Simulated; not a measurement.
# In2SbAs: lattice vibrations and screening

This session takes In2SbAs and sets out to relax the cell, relax to small forces and stress, compute the phonons at Γ and, if it has a gap, its response to an electric field and read the electric field gradients at the nuclei.

Computed with an electronic-structure code (DFT PBEsol, scalar-relativistic, plane waves, PAW, unless a step's input says otherwise).

**1. The structure to begin with**

The structure is trigonal, space group R3m (No. 160). The conventional cell has a = 4.540 Å, b = 4.540 Å, c = 22.204 Å, α = 90.00°, β = 90.00°, γ = 120.00°. Around In (site symmetry 3m) lie 1 As at 2.67 Å and 3 Sb at 2.82 Å. In (site symmetry 3m) is surrounded by 3 As at 2.74 Å and 1 Sb at 2.88 Å. Sb (site symmetry 3m) has 4 In at 2.82 to 2.88 Å as nearest neighbours. As (site symmetry 3m) has 4 In at 2.67 to 2.74 Å as nearest neighbours.

Structure file:

```
In Sb As
1.0
     2.26983    1.31049    7.40137
    -2.26983    1.31049    7.40137
     0.00000   -2.62098    7.40137
In Sb As
2 1 1
Direct
  0.99509 0.99509 0.99509
  0.50487 0.50487 0.50487
  0.37531 0.37531 0.37531
  0.87474 0.87474 0.87474
```

Source of the structure: the Materials Project (structure only).

**2. Quick check of gap, pressure and forces**

Contents of input.yaml:

```yaml
crystal:
  lattice:
    - [2.2698330372, 1.3104887151, 7.4013705548]
    - [-2.2698330372, 1.3104887151, 7.4013705548]
    - [0.0, -2.6209774301, 7.4013705548]
  atoms:
    - { symbol: In, position: [0.995089, 0.995089, 0.995089] }
    - { symbol: In, position: [0.504867, 0.504867, 0.504867] }
    - { symbol: Sb, position: [0.375309, 0.375309, 0.375309] }
    - { symbol: As, position: [0.874735, 0.874735, 0.874735] }
basis:
  ecutwfc: 420
kpoints:
  mp_grid: { grid: [6, 6, 6] }
hamiltonian:
  xc: pbesol
scf:
  occupations: { method: gaussian, width: 0.1 }
output:
  forces: true
  stress: true
  eigenvalues: true
```

Launch:

```
$ dft run input.yaml --threads 2 --pin off --max-ram 7168MiB --backend cpu --events-out ev --progress --plain --runs-dir out
```

What it wrote (excerpt; [...] marks lines left out):

```text
[...]
SCF converged after 10 iterations
Free energy (F): -22272.311704 eV
[...]
E sigma→0 (E₀):  -22272.310664 eV
Entropy (-TS):   -0.002081 eV (-0.520 meV/atom)
Fermi energy:    6.712964 eV
[...]
--- Forces (eV/Å), atoms counted from 1 ---
  atom   1  In    -0.00000000     0.00000000     0.01533011
  atom   2  In    -0.00000000    -0.00000000    -0.02037493
  atom   3  Sb     0.00000000     0.00000000     0.00688378
  atom   4  As     0.00000000    -0.00000000    -0.00183567
[...]
--- Stress (GPa, compression-positive) ---
       -2.168349       0.000000       0.000000
        0.000000      -2.168349       0.000000
        0.000000       0.000000      -2.134329
  P = ⅓ Tr σ = -2.1570 GPa (-21.570 kbar)
--- Band table (eV; the first three rows and the last of 32) ---
[...]
```


From the probe: pressure -2.2 GPa, largest force 0.02 eV/Å, gap on this mesh none (metal). By this gap the next run takes a mesh of 12×12×12.

[end of part 1 of 4]

Timing: 5 of the runs behind this (1 unconverged or failed) lasted 4.4 s to 37 min of wall time each (median 84 s), on 2 threads of Intel Xeon 6975P-C (Granite Rapids) or Intel Xeon at 2.5 GHz (Skylake/Cascade Lake). Among them: PBEsol single point, 4.4 s; PBEsol cell relaxation, 1.8 min. This isn't a like-for-like benchmark. The hosts were shared, and the program was a development build.
